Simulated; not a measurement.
# MoS2: response to strain

Aim: deform MoS2 (zz strain of +1 %) and compute stress, forces and field gradients with LAPW, PAW and all-electron datasets made for the crystal.

Program: an electronic-structure code. Level of theory: DFT PBEsol, scalar-relativistic. These are calculated values, not measurements.

### 1 The system as given

Symmetry: R3m, No. 160, trigonal system. The conventional cell has a = 3.163 Å, b = 3.163 Å, c = 18.370 Å, α = 90.00°, β = 90.00°, γ = 120.00°. Mo (site symmetry 3m) is surrounded by 6 S at 2.36 Å. S (site symmetry 3m) has 3 Mo at 2.36 Å as nearest neighbours.

As a file:

```cif
data_structure
_symmetry_space_group_name_H-M 'P 1'
_symmetry_Int_Tables_number 1
_cell_length_a 6.3898
_cell_length_b 6.3898
_cell_length_c 6.3898
_cell_angle_alpha 28.660
_cell_angle_beta 28.660
_cell_angle_gamma 28.660
_cell_volume 53.05
loop_
_atom_site_label
_atom_site_type_symbol
_atom_site_fract_x
_atom_site_fract_y
_atom_site_fract_z
_atom_site_occupancy
Mo1 Mo 0.00000 0.00000 0.00000 1
S1 S 0.74840 0.74840 0.74840 1
S2 S 0.58490 0.58490 0.58490 1
```

Atoms are numbered in the order of the input: Mo1, S2, S3.

### 2 The deformed structure

Space group R3m before, R3m after.

### 3 LAPW, all electrons

File input.yaml:

```yaml
crystal:
  lattice:
    - [1.5815003568, 0.9130796567, 6.1845633]
    - [-1.5815003568, 0.9130796567, 6.1845633]
    - [0.0, -1.8261593134, 6.1845633]
  atoms:
    - { symbol: Mo, position: [0.0, 0.0, 0.0] }
    - { symbol: S, position: [0.7484, 0.7484, 0.7484] }
    - { symbol: S, position: [0.5849, 0.5849, 0.5849] }
kpoints:
  mp_grid: { grid: [13, 13, 13] }
  band_path:
    path:
      - [0.0, 0.0, 0.0]
      - [0.5, 0.5, 0.5]
      - [0.8188019153, 0.1811980847, 0.5]
      - [0.5, -0.1811980847, 0.1811980847]
      - [0.5, 0.0, 0.0]
      - [0.0, 0.0, 0.0]
      - [0.3405990424, -0.3405990424, 0.0]
      - [0.6594009576, 0.0, 0.3405990424]
      - [0.5, 0.0, 0.5]
    npoints: 5
scf:
  occupations: { method: fermi_dirac, width: 0.05 }
hamiltonian:
  xc: pbesol
  pseudopotentials: { kind: all_electron, lapw: { basis_error: 0.0005 } }
output:
  forces: true
  stress: true
  eigenvalues: true
```

The run is started by

```sh
$ dft run input.yaml --threads 1 --pin off --max-ram 6144MiB --backend cpu --events-out ev --progress --plain --runs-dir out
```

Standard output:

```text
LAPW: plane waves up to 8.754 Å⁻¹, error target 5.0e-4 eV per atom; small_component_spin mean_spin; S in spheres of 1.060 Å, 14 of its electrons in bands, Dirac shells []; Mo in spheres of 1.313 Å, 30 of its electrons in bands, Dirac shells []
Engine: dft
Pseudopotentials: kind: all_electron
Pseudopotential: Mo, LAPW, valence charge 30, Koelling and Harmon's equation, gaussian nucleus
Pseudopotential: S, LAPW, valence charge 14, Koelling and Harmon's equation, gaussian nucleus
Functional definition: PBEsol
  exchange = pbesol_x
  correlation = pbesol_c
Crystal: 3 atoms, lattice volume = 53.584 Å³
Basis set: ecut = 291.94878010633084 eV, 617 PW (Γ), FFT grids on a1−a3, a2−a3, a3, exchange–correlation at level 2
Bands: 35, of which v1, the nominal top of the filled ones, is band 29 counted from 1 (28 counted from 0)
Symmetry: 6 space group operations
Space group: R3m (ITA 160), of the structure as read, at distance tolerance 3.8e-5 Å
k-points: 231 of 2197 (time reversal used)
Non-local potential: Mo, projectors of the file, none
Non-local potential: S, projectors of the file, none
Initial density: superposition of atomic densities (chi_scale 0.1, normalization cell, long waves kept (reshape's long-wave potential 0.16 eV rms))
Initial wavefunctions: plane waves of lowest kinetic energy (no species holds an atomic orbital)
Functional: x = pbesol(κ = 0.804, μ = 0.12345679012345678), c = pbesol(β = 0.046)
iter 1 solved again at ethr=4.92e-3 eV; its pass at ethr=1.00e-1 eV (dr2=2.85e0 eV) is discarded
SCF iter   1: F=—  HF=-131814.587478 eV  |F-HF|=—  |Δ(HF+E_count)|=         —  Δρ=6.39e-2  dr2=2.85e0  ethr=4.92e-3  ⟨swp⟩=2.0  Hψ=53988  notcnv=0
preconditioner: auto → Resta (q_TF=auto, 2.765 Å⁻¹)  ε∞=5.2  [insulator: Δε(μ)=0.842 eV  Ē_g=10.501 eV  σ=0.050 eV  W_gap=1.00  n_scr=22 (ndim 8)  ℏωp=21.5 eV  f_vac=0.116  D(μ)=0.00/eV (n_scr^D=0)  ε∞_Penn≈5.2]
SCF iter   2: F=—  HF=-131813.783356 eV  |F-HF|=—  |Δ(HF+E_count)|=   8.04e-1  Δρ=3.53e-2  dr2=2.51e0  ethr=4.92e-3  ⟨swp⟩=3.0  Hψ=24467  notcnv=0
iter 3 solved again at ethr=4.14e-4 eV; its pass at ethr=4.33e-3 eV (dr2=2.40e-1 eV) is discarded
SCF iter   3: F=—  HF=-131813.305846 eV  |F-HF|=—  |Δ(HF+E_count)|=   4.78e-1  Δρ=1.81e-2  dr2=2.40e-1  ethr=4.14e-4  ⟨swp⟩=2.0  Hψ=38800  notcnv=0
SCF iter   4: F=—  HF=-131813.238245 eV  |F-HF|=—  |Δ(HF+E_count)|=         —  Δρ=3.73e-3  dr2=2.41e-2  ethr=4.13e-4  ⟨swp⟩=3.0  Hψ=23829  notcnv=0
the basis was enlarged: its passes take 10.2 MiB over the memory plan, 1 of 1 planned eigensolver slots
SCF iter   5: F=—  HF=-131813.234272 eV  |F-HF|=—  |Δ(HF+E_count)|=   3.97e-3  Δρ=2.32e-3  dr2=6.31e-3  ethr=4.16e-5  ⟨swp⟩=2.0  Hψ=23891  notcnv=0
SCF iter   6: F=—  HF=-131813.233237 eV  |F-HF|=—  |Δ(HF+E_count)|=   1.04e-3  Δρ=8.58e-4  dr2=7.44e-4  ethr=1.09e-5  ⟨swp⟩=2.0  Hψ=22638  notcnv=0
SCF iter   7: F=—  HF=-131813.233166 eV  |F-HF|=—  |Δ(HF+E_count)|=   7.07e-5  Δρ=1.14e-4  dr2=2.39e-5  ethr=1.28e-6  ⟨swp⟩=2.0  Hψ=22649  notcnv=0
SCF iter   8: F=—  HF=-131813.233180 eV  |F-HF|=—  |Δ(HF+E_count)|=   1.35e-5  Δρ=7.74e-5  dr2=8.71e-6  ethr=4.12e-8  ⟨swp⟩=3.0  Hψ=23464  notcnv=0
SCF iter   9: F=—  HF=-131813.233180 eV  |F-HF|=—  |Δ(HF+E_count)|=   3.24e-7  Δρ=1.64e-5  dr2=2.60e-7  ethr=1.50e-8  ⟨swp⟩=3.0  Hψ=23130  notcnv=0
SCF iter  10: F=-131813.233180 eV  HF=-131813.233180 eV  |F-HF|=4.19e-9  |Δ(HF+E_count)|=  6.40e-10  Δρ=4.18e-6  dr2=1.26e-8  ethr=4.49e-10  ⟨swp⟩=3.0  Hψ=23320  notcnv=0
SCF 1 converged in 10 iterations: F = -131813.233180 eV  dr2 = 1.26e-8
NSCF: frozen V_eff on 41 k-points
SCF converged after 10 iterations
Free energy (F): -131813.233180 eV
Harris-Foulkes:  -131813.233180 eV  (|F-HF|=4.19e-9)
Internal energy: -131813.233178 eV  (E = F + TS)
E sigma→0 (E₀):  -131813.233179 eV
Entropy (-TS):   -0.000002 eV (-0.001 meV/atom)
Fermi energy:    12.603088 eV
--- Per-component energies (eV) ---
  E_band       = -6804.076076
  E_kinetic    = 135894.017276
  E_xc         = -4673.903792
  E_electrostatic = -263033.346661  (all electrons and nuclei)
  E_smearing   = -0.000002  (= −TS)
  E_closure    = 0.000000  (closes the sum)
  E_atoms      = -131789.879735  (free atoms, spherical and without spin; not in F)
  Σ components = -131813.233180   (vs F -131813.233180, Δ=0.00e0)
  Basis errors (estimates in eV, not in F): energy 2.5e-4 per atom: plane waves 2.3e-4 (1.3e-4 summed), levels above the bands 6.7e-63, relativity 1.1e-8, radial functions 2.1e-5, core shells 5.0e-7; eigenvalues (radial functions only) 4.5e-7; not estimated: angular momenta, meshes, grids; target (lapw.basis_error) 5.0e-4; muffin-tin radii S 1.060 Å, Mo 1.313 Å
--- Forces (eV/Å), atoms counted from 1 ---
  atom   1  Mo     0.00000000     0.00000000    -0.00326460
  atom   2  S      0.00000000     0.00000000     0.69600093
  atom   3  S      0.00000000    -0.00000000    -0.69276876
  max |Σ_I F_I| component: 3.24e-5 eV/Å
--- Stress (GPa, compression-positive) ---
        0.581005       0.000000       0.000000
        0.000000       0.581005       0.000000
        0.000000       0.000000       6.355820
  P = ⅓ Tr σ = 2.5059 GPa (25.059 kbar)
--- Band table (eV; the first three rows and the last of 231) ---
  k-point 0: bands = ["-363.8680", "-363.8500", "-363.8500", "-206.0309", "-206.0309", "-206.0184", "-206.0104", "-206.0104", "-193.3935", "-193.3891", "-138.4669", "-138.4669", "-138.4630", "-138.4630", "-138.4131", "-138.4079", "-49.2810", "-23.4822", "-23.2523", "-23.2523", "-2.9775", "-1.1924", "5.1261", "8.5557", "8.5557", "9.7412", "9.7412", "10.9242", "11.0849", "14.2259", "14.2259", "14.7113", "14.7113", "17.5133", "20.2061"]
  k-point 1: bands = ["-363.8680", "-363.8500", "-363.8500", "-206.0309", "-206.0309", "-206.0184", "-206.0104", "-206.0104", "-193.3935", "-193.3891", "-138.4669", "-138.4669", "-138.4630", "-138.4630", "-138.4131", "-138.4079", "-49.2785", "-23.4773", "-23.2769", "-23.2579", "-2.8838", "-1.1661", "5.2324", "8.3617", "8.6540", "9.4106", "9.5947", "10.9738", "11.1787", "14.1498", "14.3890", "14.3961", "14.6084", "17.9494", "20.3825"]
  k-point 2: bands = ["-363.8680", "-363.8500", "-363.8500", "-206.0309", "-206.0309", "-206.0184", "-206.0104", "-206.0104", "-193.3935", "-193.3891", "-138.4669", "-138.4669", "-138.4630", "-138.4630", "-138.4131", "-138.4079", "-49.2719", "-23.4638", "-23.3443", "-23.2731", "-2.6151", "-1.0903", "5.5124", "7.9035", "8.7720", "8.9335", "9.2396", "10.9129", "11.1518", "13.8067", "14.2234", "14.3429", "14.7889", "18.9257", "20.4998"]
  k-point 230: bands = ["-363.8680", "-363.8500", "-363.8500", "-206.0309", "-206.0309", "-206.0184", "-206.0104", "-206.0104", "-193.3935", "-193.3891", "-138.4669", "-138.4669", "-138.4630", "-138.4630", "-138.4131", "-138.4079", "-49.2785", "-23.4774", "-23.2769", "-23.2579", "-2.6810", "-1.5192", "6.1163", "8.3493", "8.5369", "8.6413", "9.6186", "9.9202", "12.0763", "14.1688", "14.4460", "14.5041", "14.5192", "18.0028", "21.0040"]
```

Run time: 3.5 min. Hardware: 1 thread of Arm Neoverse V2, shared host; peak memory 1 GiB.

This run gives: pressure 2.51 GPa; gap 0.77 eV, indirect from T to S0–S2; largest force 0.696 eV/Å.

### 4 PAW on the default files

File input.yaml:

```yaml
crystal:
  lattice:
    - [1.5815003568, 0.9130796567, 6.1845633]
    - [-1.5815003568, 0.9130796567, 6.1845633]
    - [0.0, -1.8261593134, 6.1845633]
  atoms:
    - { symbol: Mo, position: [0.0, 0.0, 0.0] }
    - { symbol: S, position: [0.7484, 0.7484, 0.7484] }
    - { symbol: S, position: [0.5849, 0.5849, 0.5849] }
kpoints:
  mp_grid: { grid: [13, 13, 13] }
scf:
  occupations: { method: fermi_dirac, width: 0.05 }
hamiltonian:
  xc: pbesol
  pseudopotentials: { kind: paw }
output:
  forces: true
  stress: true
  eigenvalues: true
  efg: { contact_densities: true }
```

The run is started by

```sh
$ dft run input.yaml --threads 1 --pin off --max-ram 6144MiB --backend cpu --events-out ev --progress --plain --runs-dir out
```

Standard output:

```text
basis.fft_grid_basis auto: the FFT boxes are laid along the combinations [[1, 0, -1], [0, 1, -1], [0, 0, 1]] of the cell's own vectors, 3.163, 3.163 and 6.449 Å long. The dense box has 24×24×45 points. Along the cell's own vectors, as sized, it would have 45×45×45, 3.52 times as many. Of the 6 symmetry operations that the crystal satisfies within crystal.symmetry.tolerance (time reversal apart; of a slab, those that keep its plane) the dense box along the cell's own vectors carries 6, and the one as laid loses 4 of those. basis.fft_grid_basis: typed keeps the cell's own vectors: state it where this run's energies or levels are differenced outside the engine with another run's, or held beside a run that keeps those vectors.
Mo: output.efg is read without spin–orbit coupling, which moves field gradients at and beside such atoms by some per cent and up to a factor of two; PAW files take it under magnetization.noncollinear and magnetization.spin_orbit
Engine: dft
Pseudopotentials: kind: paw
Pseudopotential: Mo, paw, valence charge 14, recommended cutoff 420 eV (normal)
Pseudopotential: S, paw, valence charge 6, recommended cutoff 420 eV (normal)
Functional definition: PBEsol
  exchange = pbesol_x
  correlation = pbesol_c
Crystal: 3 atoms, lattice volume = 53.584 Å³
Basis set: ecut = 420 eV, 1023 PW (Γ), FFT grids on a1−a3, a2−a3, a3, exchange–correlation on 48×48×90 points (8 copies of the dense FFT grid, shifted against one another)
Bands: 17, of which v1, the nominal top of the filled ones, is band 13 counted from 1 (12 counted from 0)
Symmetry: 6 space group operations
Space group: R3m (ITA 160), of the structure as read, at distance tolerance 3.8e-5 Å
k-points: 231 of 2197 (time reversal used)
Non-local potential: Mo, projectors of the file, l = 0: 3, l = 1: 2, l = 2: 2, l = 3: 1
Non-local potential: S, projectors of the file, l = 0: 2, l = 1: 2, l = 2: 2
PAW form: soft (Blöchl's): semilocal exchange-correlation on the pseudo side does not see the compensation charge
PAW frozen core: Mo, regenerated for the run's functional, and the local potential with it (the file was generated under x = pbe(κ = 0.804, μ = 0.2195149727645171), c = pbe(β = 0.06672455060314922))
PAW frozen core: S, regenerated for the run's functional, and the local potential with it (the file was generated under x = pbe(κ = 0.804, μ = 0.2195149727645171), c = pbe(β = 0.06672455060314922))
PAW one-centre angular grid: Mo, 590 points (default); XC on 64 Gauss nodes
PAW one-centre angular grid: S, 110 points (default); XC on 64 Gauss nodes
Initial density: superposition of atomic densities (neutral atoms: chi_scale 0, normalization atom), corrected by the library's trained network
Initial wavefunctions: pseudopotential atomic-orbital guess
Functional: x = pbesol(κ = 0.804, μ = 0.12345679012345678), c = pbesol(β = 0.046)
SCF iter   1: F=—  HF=-6670.138723 eV  |F-HF|=—  |Δ(HF+E_count)|=         —  Δρ=6.80e-3  dr2=1.83e-2  ethr=1.77e-3  ⟨swp⟩=6.0  Hψ=21831  notcnv=0
preconditioner: auto → none  [insulator: Δε(μ)=0.833 eV  Ē_g=8.300 eV  σ=0.050 eV  W_gap=1.00  n_scr=16 (ndim 8)  ℏωp=21.5 eV  f_vac=0.022  D(μ)=0.00/eV (n_scr^D=0)  ε∞_Penn≈7.7]
SCF iter   2: F=—  HF=-6670.144623 eV  |F-HF|=—  |Δ(HF+E_count)|=   5.90e-3  Δρ=5.66e-3  dr2=3.81e-2  ethr=7.04e-5  ⟨swp⟩=2.1  Hψ=8408  notcnv=0
SCF iter   3: F=—  HF=-6670.141129 eV  |F-HF|=—  |Δ(HF+E_count)|=   3.49e-3  Δρ=3.28e-3  dr2=1.03e-2  ethr=7.04e-5  ⟨swp⟩=2.0  Hψ=6411  notcnv=0
SCF iter   4: F=—  HF=-6670.140540 eV  |F-HF|=—  |Δ(HF+E_count)|=   5.89e-4  Δρ=1.30e-3  dr2=9.00e-4  ethr=3.96e-5  ⟨swp⟩=1.0  Hψ=3948  notcnv=0
SCF iter   5: F=—  HF=-6670.140640 eV  |F-HF|=—  |Δ(HF+E_count)|=   1.00e-4  Δρ=3.67e-4  dr2=1.08e-4  ethr=3.46e-6  ⟨swp⟩=2.7  Hψ=5366  notcnv=0
SCF iter   6: F=—  HF=-6670.140640 eV  |F-HF|=—  |Δ(HF+E_count)|=   3.13e-7  Δρ=1.06e-4  dr2=5.52e-6  ethr=4.15e-7  ⟨swp⟩=2.1  Hψ=5296  notcnv=0
SCF iter   7: F=—  HF=-6670.140662 eV  |F-HF|=—  |Δ(HF+E_count)|=   2.21e-5  Δρ=3.06e-5  dr2=2.61e-7  ethr=2.12e-8  ⟨swp⟩=2.2  Hψ=5702  notcnv=0
SCF iter   8: F=-6670.140662 eV  HF=-6670.140662 eV  |F-HF|=8.64e-9  |Δ(HF+E_count)|=   2.52e-7  Δρ=5.68e-6  dr2=9.51e-9  ethr=3.85e-10  ⟨swp⟩=6.0  Hψ=18906  notcnv=0
SCF 1 converged in 8 iterations: F = -6670.140662 eV  dr2 = 9.51e-9
SCF converged after 8 iterations
Free energy (F): -6670.140662 eV
Harris-Foulkes:  -6670.140662 eV  (|F-HF|=8.64e-9)
Internal energy: -6670.140660 eV  (E = F + TS)
E sigma→0 (E₀):  -6670.140661 eV
Entropy (-TS):   -0.000003 eV (-0.001 meV/atom)
Fermi energy:    11.283482 eV
--- Per-component energies (eV) ---
  E_band       = -160.170442
  E_kinetic    = 658.083255
  E_local      = -2050.973743  (includes V_loc(G=0)·N_el)
  E_nonlocal   = 201.585675
  E_hartree    = 795.696265
  E_xc         = -376.278444
  E_vxc        = -405.364393  (∫ρ·V_xc dr)
  E_paw        = -4312.045729  (= ΣΔE_a)
  E_vpaw       = -154.895752  (= ΣTr[D̂ρ^β])
  E_aug_tail   = 0.000030  (compensation charges beyond the density's cutoff)
  E_ewald      = -1586.541165
  E_core_change = 0.333198  (= ΣΔE_core)
  E_smearing   = -0.000003  (= −TS)
  E_closure    = 0.000000  (closes the sum)
  Σ components = -6670.140662   (vs F -6670.140662, Δ=0.00e0)
--- Forces (eV/Å), atoms counted from 1 ---
  atom   1  Mo     0.00000000     0.00000000    -0.00303896
  atom   2  S     -0.00000000     0.00000000     0.69555303
  atom   3  S      0.00000000    -0.00000000    -0.69247711
  max |Σ_I F_I| component: 3.69e-5 eV/Å
--- Stress (GPa, compression-positive) ---
        0.561697       0.000000       0.000000
        0.000000       0.561697      -0.000000
        0.000000      -0.000000       6.345560
  P = ⅓ Tr σ = 2.4897 GPa (24.897 kbar)
--- PAW observables at the nuclei: V_zz in 10²¹ V/m², potentials from the cell's mean, atoms counted from 1 ---
  atom   1  Mo V_zz =    -8.641429   η = 0.0000   by run symmetry: allowed
            electrostatic potential = -6351.173824 V   contact ρ = 594306.354899 e/Å³
  atom   2  S  V_zz =    -6.184511   η = 0.0000   by run symmetry: allowed
            electrostatic potential = -1636.517563 V   contact ρ = 19703.860388 e/Å³
  atom   3  S  V_zz =    -6.055621   η = 0.0000   by run symmetry: allowed
            electrostatic potential = -1636.513620 V   contact ρ = 19703.900611 e/Å³
--- Band table (eV; the first three rows and the last of 231) ---
  k-point 0: bands = ["-50.6038", "-24.8082", "-24.5781", "-24.5781", "-4.3003", "-2.5137", "3.8082", "7.2337", "7.2337", "8.4206", "8.4206", "9.6059", "9.7649", "12.9062", "12.9062", "13.3906", "13.3906"]
  k-point 1: bands = ["-50.6014", "-24.8033", "-24.6026", "-24.5836", "-4.2066", "-2.4873", "3.9145", "7.0399", "7.3321", "8.0904", "8.2742", "9.6547", "9.8599", "12.8292", "13.0691", "13.0755", "13.2878"]
  k-point 2: bands = ["-50.5947", "-24.7898", "-24.6701", "-24.5988", "-3.9378", "-2.4115", "4.1942", "6.5824", "7.4521", "7.6117", "7.9189", "9.5941", "9.8340", "12.4861", "12.9011", "13.0225", "13.4688"]
  k-point 230: bands = ["-50.6014", "-24.8034", "-24.6026", "-24.5836", "-4.0043", "-2.8397", "4.7988", "7.0276", "7.2165", "7.3194", "8.2980", "8.5997", "10.7591", "12.8487", "13.1259", "13.1835", "13.1989"]
```

Wall time 18 s (1 thread of Arm Neoverse V2, shared host); peak memory 0.52 GiB.


(Part 1 of 2 ends here.)
